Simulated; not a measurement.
**C₂H₁₀N₂Ti: single points with varied inputs**

How do the results and run time of C₂H₁₀N₂Ti respond when the settings are drawn wide?

Computed with an electronic-structure code, Gaussian basis. Level: the settings change from run to run.

**1. The geometry**

The structure was relaxed beforehand with PBE0-D4 in a triple-zeta def2 set.

15 atoms, charge 0, spin multiplicity 1.

Atoms are counted from 1 here; the program's logs count them from 0.

Bond lengths: C1–Ti2 2.076 Å, C1–H6 1.095 Å, C1–H7 1.096 Å, C1–H8 1.095 Å, Ti2–C3 2.076 Å, Ti2–N4 1.881 Å, Ti2–N5 1.882 Å, C3–H9 1.096 Å, C3–H10 1.095 Å, C3–H11 1.095 Å, N4–H12 1.011 Å, N4–H13 1.011 Å, N5–H14 1.012 Å, N5–H15 1.009 Å. Angles: Ti2–C1–H6 111.1°, Ti2–C1–H7 109.0°, Ti2–C1–H8 111.1°, H6–C1–H7 108.8°, H6–C1–H8 108.2°, H7–C1–H8 108.6°, C1–Ti2–C3 106.8°, C1–Ti2–N4 111.3°, C1–Ti2–N5 108.0°, C3–Ti2–N4 111.4°, C3–Ti2–N5 108.0°, N4–Ti2–N5 111.2°, Ti2–C3–H9 109.0°, Ti2–C3–H10 111.1°, Ti2–C3–H11 111.2°, H9–C3–H10 108.8°, H9–C3–H11 108.6°, H10–C3–H11 108.2° and more.

**2. RPA/cc-pVTZ**

Set apart from the defaults: multiplicity 3, atoms shaken by 0.08 Å, density fitting with def2-universal-jkfit, a grid of angular degree 47.

File in.yaml:

```yaml
crystal:
  periodic: [false, false, false]
  atoms:
    - {symbol: C, position_ang: [-1.858379, 0.211987, 0.501426]}
    - {symbol: Ti, position_ang: [0.032746, 0.116155, -0.102689]}
    - {symbol: C, position_ang: [1.032317, -1.683497, 0.355845]}
    - {symbol: N, position_ang: [1.005118, 1.524873, 0.593719]}
    - {symbol: N, position_ang: [-0.098933, 0.284832, -2.044533]}
    - {symbol: H, position_ang: [-2.278784, 1.111635, 0.317608]}
    - {symbol: H, position_ang: [-1.784826, 0.046470, 1.626344]}
    - {symbol: H, position_ang: [-2.438579, -0.664675, 0.077259]}
    - {symbol: H, position_ang: [0.859201, -1.687143, 1.568979]}
    - {symbol: H, position_ang: [2.090948, -1.481151, 0.143691]}
    - {symbol: H, position_ang: [0.541132, -2.349309, -0.182486]}
    - {symbol: H, position_ang: [0.634885, 2.563381, 0.972687]}
    - {symbol: H, position_ang: [2.005491, 1.654690, 0.901257]}
    - {symbol: H, position_ang: [-0.387902, -0.359885, -2.558272]}
    - {symbol: H, position_ang: [0.461801, 0.948952, -2.507328]}
basis:
  gaussian: {orbitals: cc-pVTZ, fitting: {mean_field: def2-universal-jkfit}, final_grid: {core_spheres: 20, valence_spheres: 16, degree: 47}}
magnetization: {spin_polarized: true, initial_magnetization: 2}
hamiltonian: {xc: {name: HF}}
correlation: {method: rpa}
```

The run is started by

```console
dft run in.yaml --threads 4 --pin off --events-out ev --progress --plain --max-ram 11315MiB
```

The program printed:

```text
Functional definition: HF
  name "HF"
  cite "Fock, Z. Phys. 61, 126 (1930) doi:10.1007/BF01340294"
  parent pbe
  exchange = exact_x
  correlation = 0
748 factors; integrals over basis functions are off by at most 1.0e0 eV
mean field evaluation 1: about -28252.9752 eV, gradient 4.9e1 eV
mean field evaluation 2: about -28250.0108 eV, gradient 6.8e1 eV
mean field evaluation 4: about -28265.3229 eV, gradient 8.3e0 eV
mean field evaluation 8: about -28267.8402 eV, gradient 1.2e0 eV
mean field evaluation 16: about -28267.9379 eV, gradient 1.2e-1 eV
mean field evaluation 32: about -28267.8343 eV, gradient 6.5e0 eV
mean field evaluation 64: about -28267.5816 eV, gradient 6.3e-4 eV
mean field evaluation 96: about -28264.4927 eV, gradient 7.1e0 eV
mean field evaluation 128: about -28267.9843 eV, gradient 6.4e-2 eV
mean field evaluation 160: about -28267.9371 eV, gradient 2.4e-1 eV
mean field -28267.98996426 eV, -1038.8294704547 hartree, gradient 1.9e-6 eV, S^2 2.015292; 14 other end points of the search recorded, 0 dependent functions left out
9 core orbitals not correlated: weight in the atoms' cores, before any rotation towards them, 1.000 or more for the frozen orbitals, at most 0.000 for the correlated occupied ones
reference -28267.98996426 eV, -1038.8294704547 hartree; 21, 19 occupied and 298, 300 virtual orbitals, 748 factors
Total energy: -28306.26418290 eV, -1040.2360220464 hartree
```

It took 96 s on 4 threads of Arm Neoverse V2, shared host; peak memory 0.87 GiB.

⟨S²⟩ 2.015.

**3. B97M-V/pcseg-2**

Set apart from the defaults: charge +1, multiplicity 2, high accuracy.

File in.yaml:

```yaml
crystal:
  periodic: [false, false, false]
  atoms:
    - {symbol: C, position_ang: [-1.849095, 0.147381, 0.567967]}
    - {symbol: Ti, position_ang: [0.118545, 0.194260, -0.093480]}
    - {symbol: C, position_ang: [0.965647, -1.631278, 0.417382]}
    - {symbol: N, position_ang: [1.064247, 1.628133, 0.673948]}
    - {symbol: N, position_ang: [0.097204, 0.318909, -1.971309]}
    - {symbol: H, position_ang: [-2.341653, 1.112200, 0.406333]}
    - {symbol: H, position_ang: [-1.860710, -0.079752, 1.640499]}
    - {symbol: H, position_ang: [-2.423753, -0.621874, 0.041317]}
    - {symbol: H, position_ang: [0.843266, -1.792231, 1.494940]}
    - {symbol: H, position_ang: [2.034111, -1.650163, 0.177212]}
    - {symbol: H, position_ang: [0.480675, -2.455269, -0.116659]}
    - {symbol: H, position_ang: [0.650079, 2.496347, 0.986443]}
    - {symbol: H, position_ang: [2.048069, 1.615905, 0.908260]}
    - {symbol: H, position_ang: [-0.365395, -0.366198, -2.555083]}
    - {symbol: H, position_ang: [0.516666, 1.032831, -2.548566]}
basis:
  gaussian: {orbitals: pcseg-2}
total_charge: 1
magnetization: {spin_polarized: true, initial_magnetization: 1}
hamiltonian: {xc: {name: B97M-V}}
accuracy: high
output: {forces: true}
```

The command is unchanged.

The program printed:

```text
Functional definition: B97M-V
  name "B97M-V"
  cite "Mardirossian & Head-Gordon, J. Chem. Phys. 142, 074111 (2015) doi:10.1063/1.4907719"
  cite "Becke, J. Chem. Phys. 107, 8554 (1997) doi:10.1063/1.475007"
  cite "Vydrov & Van Voorhis, J. Chem. Phys. 133, 244103 (2010) doi:10.1063/1.3521275"
  # Of w^i u^j: cxij and so on, Table III.
  parameter cx00 = 1.000
  parameter cx01 = 1.308
  parameter cx02 = 1.901
  parameter cx10 = 0.416
  parameter cx11 = 3.070
  parameter css00 = 1.000
  parameter css02 = -1.855
  parameter css10 = -5.668
  parameter css32 = -20.497
  parameter css42 = -20.364
  parameter cos00 = 1.000
  parameter cos01 = 1.573
  parameter cos03 = -6.298
  parameter cos10 = 2.535
  parameter cos32 = -6.427
  parameter b = 6.0
  parameter c = 0.01
  gx(w, u) = cx00 + cx01*u + cx02*u^2 + (cx10 + cx11*u)*w
  gss(w, u) = css00 + css02*u^2 + css10*w + (css32*w^3 + css42*w^4)*u^2
  gos(w, u) = cos00 + cos01*u + cos03*u^3 + cos10*w + cos32*w^3*u^2
  exchange = spin_sum(e_x_unif_s*gx(b97_w, b97_u_x))
  correlation = spin_sum(e_c_pw_mod_same_spin*gss(b97_w, b97_u_same))
      + integral(e_c_pw_mod_opposite_spin*gos(b97_w_opposite, b97_u_opposite)) + vv10(b, c)
5988 factors; integrals over basis functions are off by at most 2.7e-8 eV
mean field evaluation 1: about -28286.3410 eV, gradient 9.3e1 eV
mean field evaluation 2: about -27883.8211 eV, gradient 3.3e2 eV
mean field evaluation 4: about -28287.9737 eV, gradient 9.9e1 eV
mean field evaluation 8: about -28319.6538 eV, gradient 1.5e1 eV
mean field evaluation 16: about -28321.0238 eV, gradient 3.6e0 eV
mean field evaluation 32: about -28321.0894 eV, gradient 1.0e-6 eV
mean field evaluation 64: about -28320.4991 eV, gradient 4.9e0 eV
mean field -28321.08935995 eV, -1040.7808372542 hartree, gradient 2.5e-8 eV, S^2 0.765770; 9 other end points of the search recorded, 0 dependent functions left out
the calculation of the forces begins
reference -28321.08936934 eV, -1040.7808375993 hartree; 29, 28 occupied and 287, 288 virtual orbitals, 5988 factors
Total energy: -28321.08936934 eV, -1040.7808375993 hartree
Atom 0 at    -1.849095     0.147381     0.567967 Å, force    -0.917458     0.280426     0.738801 eV/Å
Atom 1 at     0.118545     0.194260    -0.093480 Å, force    -0.085518    -0.155967     0.690820 eV/Å
Atom 2 at     0.965647    -1.631278     0.417382 Å, force     0.636615    -1.247365     0.788838 eV/Å
Atom 3 at     1.064247     1.628133     0.673948 Å, force    -0.218981    -0.280536    -0.190425 eV/Å
Atom 4 at     0.097204     0.318909    -1.971309 Å, force     0.257205     0.260744    -0.902688 eV/Å
Atom 5 at    -2.341653     1.112200     0.406333 Å, force     0.328799    -0.059723    -0.031890 eV/Å
Atom 6 at    -1.860710    -0.079752     1.640499 Å, force     0.137643     0.064902    -0.228533 eV/Å
Atom 7 at    -2.423753    -0.621874     0.041317 Å, force     0.431182    -0.029099    -0.158119 eV/Å
Atom 8 at     0.843266    -1.792231     1.494940 Å, force    -0.073240     0.246362    -0.211974 eV/Å
Atom 9 at     2.034111    -1.650163     0.177212 Å, force    -0.190020     0.420715    -0.079355 eV/Å
Atom 10 at     0.480675    -2.455269    -0.116659 Å, force    -0.231124     0.418278    -0.125747 eV/Å
Atom 11 at     0.650079     2.496347     0.986443 Å, force     0.043156    -0.079212     0.056196 eV/Å
Atom 12 at     2.048069     1.615905     0.908260 Å, force    -0.046831     0.082016    -0.085941 eV/Å
Atom 13 at    -0.365395    -0.366198    -2.555083 Å, force     0.079878     0.018011    -0.164083 eV/Å
Atom 14 at     0.516666     1.032831    -2.548566 Å, force    -0.151306     0.060446    -0.095901 eV/Å
Dipole moment:     0.074192     0.021194    -0.279649 e Å
```

It took 6 min on 4 threads of Arm Neoverse V2, shared host; peak memory 4.5 GiB.

Largest force 1.607 eV/Å, ⟨S²⟩ 0.766.

**4. B3LYP5/def2-TZVPP**

Changes to in.yaml since step 3:

```diff
@@ -19,7 +19,4 @@
 basis:
-  gaussian: {orbitals: pcseg-2}
-total_charge: 1
-magnetization: {spin_polarized: true, initial_magnetization: 1}
-hamiltonian: {xc: {name: B97M-V}}
-accuracy: high
+  gaussian: {orbitals: def2-TZVPP}
+hamiltonian: {xc: {name: B3LYP5}}
 output: {forces: true}
```

Launched as before.

The program printed:

```text
Functional definition: B3LYP5
  name "B3LYP5"
  cite "Stephens, Devlin, Chabalowski & Frisch, J. Phys. Chem. 98, 11623 (1994) doi:10.1021/j100096a001"
  cite "Becke, Phys. Rev. A 38, 3098 (1988) doi:10.1103/PhysRevA.38.3098"
  cite "Lee, Yang & Parr, Phys. Rev. B 37, 785 (1988) doi:10.1103/PhysRevB.37.785"
  cite "Vosko, Wilk & Nusair, Can. J. Phys. 58, 1200 (1980) doi:10.1139/p80-159"
  parameter a0 = 0.2
  parameter ax = 0.72
  parameter ac = 0.81
  exchange = (1 - a0 - ax)*slater_x + ax*b88_x + a0*exact_x
  correlation = (1 - ac)*vwn5_c + ac*lyp_c
1758 factors; their error is unknown
mean field evaluation 1: about -28301.1759 eV, gradient 1.2e2 eV
mean field evaluation 2: about -28004.7205 eV, gradient 4.6e2 eV
mean field evaluation 4: about -28324.3034 eV, gradient 6.1e1 eV
mean field evaluation 8: about -28331.1100 eV, gradient 3.8e-1 eV
mean field evaluation 16: about -28331.1979 eV, gradient 5.0e-4 eV
mean field -28331.19784848 eV, -1041.1523173562 hartree, gradient 2.2e-5 eV, S^2 0.000000; 0 other end points of the search recorded, 0 dependent functions left out
the calculation of the forces begins
reference -28331.19816997 eV, -1041.1523291704 hartree; 29, 29 occupied and 299, 299 virtual orbitals, 1758 factors
Total energy: -28331.19816997 eV, -1041.1523291704 hartree
Atom 0 at    -1.849095     0.147381     0.567967 Å, force    -0.262960    -0.004051     0.087367 eV/Å
Atom 1 at     0.118545     0.194260    -0.093480 Å, force    -0.046914    -0.077561     0.095371 eV/Å
Atom 2 at     0.965647    -1.631278     0.417382 Å, force     0.116644    -0.241928     0.068599 eV/Å
Atom 3 at     1.064247     1.628133     0.673948 Å, force     0.138403     0.206996     0.115608 eV/Å
Atom 4 at     0.097204     0.318909    -1.971309 Å, force     0.002550     0.029157    -0.294247 eV/Å
Atom 5 at    -2.341653     1.112200     0.406333 Å, force     0.010139    -0.036843     0.011469 eV/Å
Atom 6 at    -1.860710    -0.079752     1.640499 Å, force    -0.009115     0.010286    -0.039486 eV/Å
Atom 7 at    -2.423753    -0.621874     0.041317 Å, force     0.010425     0.028451     0.022294 eV/Å
Atom 8 at     0.843266    -1.792231     1.494940 Å, force     0.010615    -0.002978    -0.039097 eV/Å
Atom 9 at     2.034111    -1.650163     0.177212 Å, force    -0.037116    -0.008223     0.013263 eV/Å
Atom 10 at     0.480675    -2.455269    -0.116659 Å, force     0.023288     0.022163     0.021691 eV/Å
Atom 11 at     0.650079     2.496347     0.986443 Å, force     0.003984     0.050284     0.019744 eV/Å
Atom 12 at     2.048069     1.615905     0.908260 Å, force     0.045874     0.024665     0.018290 eV/Å
Atom 13 at    -0.365395    -0.366198    -2.555083 Å, force    -0.013612    -0.017332    -0.048780 eV/Å
Atom 14 at     0.516666     1.032831    -2.548566 Å, force     0.007793     0.016914    -0.052085 eV/Å
Dipole moment:     0.136383     0.224928    -0.110997 e Å
```

Run time: 7.5 s. Hardware: 4 threads of Arm Neoverse V2, shared host; peak memory 1.2 GiB.

Largest force 0.296 eV/Å, dipole 1.37 D.

**5. MP2/aug-cc-pVDZ**

Options: unrestricted orbitals, high accuracy, the search for lower states set to off.

Changes to in.yaml since step 4:

```diff
@@ -19,4 +19,8 @@
 basis:
-  gaussian: {orbitals: def2-TZVPP}
-hamiltonian: {xc: {name: B3LYP5}}
+  gaussian: {orbitals: aug-cc-pVDZ}
+magnetization: {spin_polarized: true, initial_magnetization: 0}
+hamiltonian: {xc: {name: HF}}
+correlation: {method: mp2}
+accuracy: high
+scf: {lower_state_search: off}
 output: {forces: true}
```

Launched as before.

The program printed:

```text
Functional definition: HF
  name "HF"
  cite "Fock, Z. Phys. 61, 126 (1930) doi:10.1007/BF01340294"
  parent pbe
  exchange = exact_x
  correlation = 0
these checks for a lower state are left out or cut short: starts, cluster_reference, orbital_swaps, neighbouring_geometries, increment
4798 factors; integrals over basis functions are off by at most 3.8e-9 eV
mean field evaluation 1: about -28259.8240 eV, gradient 5.0e1 eV
mean field evaluation 2: about -28259.8823 eV, gradient 5.0e1 eV
mean field evaluation 4: about -28270.4298 eV, gradient 7.7e0 eV
mean field evaluation 8: about -28270.7755 eV, gradient 5.4e-1 eV
mean field evaluation 16: about -28270.7808 eV, gradient 1.9e-8 eV
mean field -28270.78075913 eV, -1038.9320302745 hartree, gradient 1.9e-8 eV, S^2 0.000000; 0 other end points of the search recorded, 0 dependent functions left out
9 core orbitals not correlated: weight in the atoms' cores, before any rotation towards them, 1.000 or more for the frozen orbitals, at most 0.000 for the correlated occupied ones
reference -28270.78075913 eV, -1038.9320302745 hartree; 20, 20 occupied and 212, 212 virtual orbitals, 4798 factors
second order -29.33266569 eV of doubles, -0.00000000 eV of singles
the calculation of the forces begins
Total energy: -28300.11342481 eV, -1040.0099858561 hartree
Atom 0 at    -1.849095     0.147381     0.567967 Å, force     0.233722    -0.010103    -0.076148 eV/Å
Atom 1 at     0.118545     0.194260    -0.093480 Å, force    -0.069217    -0.109169     0.043165 eV/Å
Atom 2 at     0.965647    -1.631278     0.417382 Å, force    -0.113467     0.210541    -0.057080 eV/Å
Atom 3 at     1.064247     1.628133     0.673948 Å, force    -0.231247    -0.351069    -0.203765 eV/Å
Atom 4 at     0.097204     0.318909    -1.971309 Å, force     0.022684    -0.002581     0.462635 eV/Å
Atom 5 at    -2.341653     1.112200     0.406333 Å, force    -0.069120     0.321219    -0.077597 eV/Å
Atom 6 at    -1.860710    -0.079752     1.640499 Å, force     0.092073    -0.071973     0.312271 eV/Å
Atom 7 at    -2.423753    -0.621874     0.041317 Å, force    -0.112603    -0.255807    -0.197403 eV/Å
Atom 8 at     0.843266    -1.792231     1.494940 Å, force    -0.081527     0.035639     0.322649 eV/Å
Atom 9 at     2.034111    -1.650163     0.177212 Å, force     0.312958     0.079510    -0.096817 eV/Å
Atom 10 at     0.480675    -2.455269    -0.116659 Å, force    -0.195823    -0.200803    -0.193742 eV/Å
Atom 11 at     0.650079     2.496347     0.986443 Å, force    -0.187908     0.364386     0.131111 eV/Å
Atom 12 at     2.048069     1.615905     0.908260 Å, force     0.419713    -0.017400     0.097897 eV/Å
Atom 13 at    -0.365395    -0.366198    -2.555083 Å, force    -0.200069    -0.299166    -0.215809 eV/Å
Atom 14 at     0.516666     1.032831    -2.548566 Å, force     0.179829     0.306776    -0.251367 eV/Å
Dipole moment:     0.138553     0.229044    -0.118610 e Å
Checks for a lower state left out: starts, cluster_reference, orbital_swaps, neighbouring_geometries, increment
```

Run time: 70 s. Hardware: 4 threads of Arm Neoverse V2, shared host; peak memory 2.6 GiB.

Largest force 0.467 eV/Å, dipole 1.41 D, ⟨S²⟩ 0.000.

**6. B3LYP5/def2-SVPD**

Options: charge +1, multiplicity 2, atoms shaken by 0.15 Å.

File in.yaml:

```yaml
crystal:
  periodic: [false, false, false]
  atoms:
    - {symbol: C, position_ang: [-1.691460, 0.088507, 0.631961]}
    - {symbol: Ti, position_ang: [0.129037, 0.262457, -0.076161]}
    - {symbol: C, position_ang: [0.870652, -1.596880, 0.413846]}
    - {symbol: N, position_ang: [0.893492, 1.608772, 1.000767]}
    - {symbol: N, position_ang: [-0.108506, 0.563561, -1.883802]}
    - {symbol: H, position_ang: [-2.431247, 0.994462, 0.628745]}
    - {symbol: H, position_ang: [-1.609915, 0.034885, 1.560485]}
    - {symbol: H, position_ang: [-2.636765, -0.476512, -0.057854]}
    - {symbol: H, position_ang: [0.659129, -1.607113, 1.522710]}
    - {symbol: H, position_ang: [1.993856, -1.647156, 0.149621]}
    - {symbol: H, position_ang: [0.468195, -2.318320, 0.146449]}
    - {symbol: H, position_ang: [0.599680, 2.606574, 1.024615]}
    - {symbol: H, position_ang: [1.929868, 1.563123, 0.806047]}
    - {symbol: H, position_ang: [-0.466927, 0.022131, -2.213487]}
    - {symbol: H, position_ang: [0.463242, 0.936990, -2.316693]}
basis:
  gaussian: {orbitals: def2-SVPD}
total_charge: 1
magnetization: {spin_polarized: true, initial_magnetization: 1}
hamiltonian: {xc: {name: B3LYP5}}
```

Launched as before.

The program printed:

```text
Functional definition: B3LYP5
  name "B3LYP5"
  cite "Stephens, Devlin, Chabalowski & Frisch, J. Phys. Chem. 98, 11623 (1994) doi:10.1021/j100096a001"
  cite "Becke, Phys. Rev. A 38, 3098 (1988) doi:10.1103/PhysRevA.38.3098"
  cite "Lee, Yang & Parr, Phys. Rev. B 37, 785 (1988) doi:10.1103/PhysRevB.37.785"
  cite "Vosko, Wilk & Nusair, Can. J. Phys. 58, 1200 (1980) doi:10.1139/p80-159"
  parameter a0 = 0.2
  parameter ax = 0.72
  parameter ac = 0.81
  exchange = (1 - a0 - ax)*slater_x + ax*b88_x + a0*exact_x
  correlation = (1 - ac)*vwn5_c + ac*lyp_c
1814 factors; their error is unknown
mean field evaluation 1: about -28269.7830 eV, gradient 9.0e1 eV
mean field evaluation 2: about -27948.1757 eV, gradient 2.9e2 eV
mean field evaluation 4: about -28285.9775 eV, gradient 6.8e1 eV
mean field evaluation 8: about -28304.4069 eV, gradient 2.0e0 eV
mean field evaluation 16: about -28304.4515 eV, gradient 5.6e-2 eV
mean field evaluation 32: about -28304.4516 eV, gradient 7.2e-5 eV
mean field evaluation 64: about -28304.3111 eV, gradient 2.7e0 eV
mean field -28304.45157075 eV, -1040.1694097788 hartree, gradient 2.1e-5 eV, S^2 0.770638; 8 other end points of the search recorded, 0 dependent functions left out
reference -28304.45190642 eV, -1040.1694221143 hartree; 29, 28 occupied and 165, 166 virtual orbitals, 1814 factors
Total energy: -28304.45190642 eV, -1040.1694221143 hartree
```

Wall time 17 s (4 threads of Arm Neoverse V2, shared host); peak memory 0.86 GiB.

⟨S²⟩ 0.771.

(Part 1 of 2 ends here.)
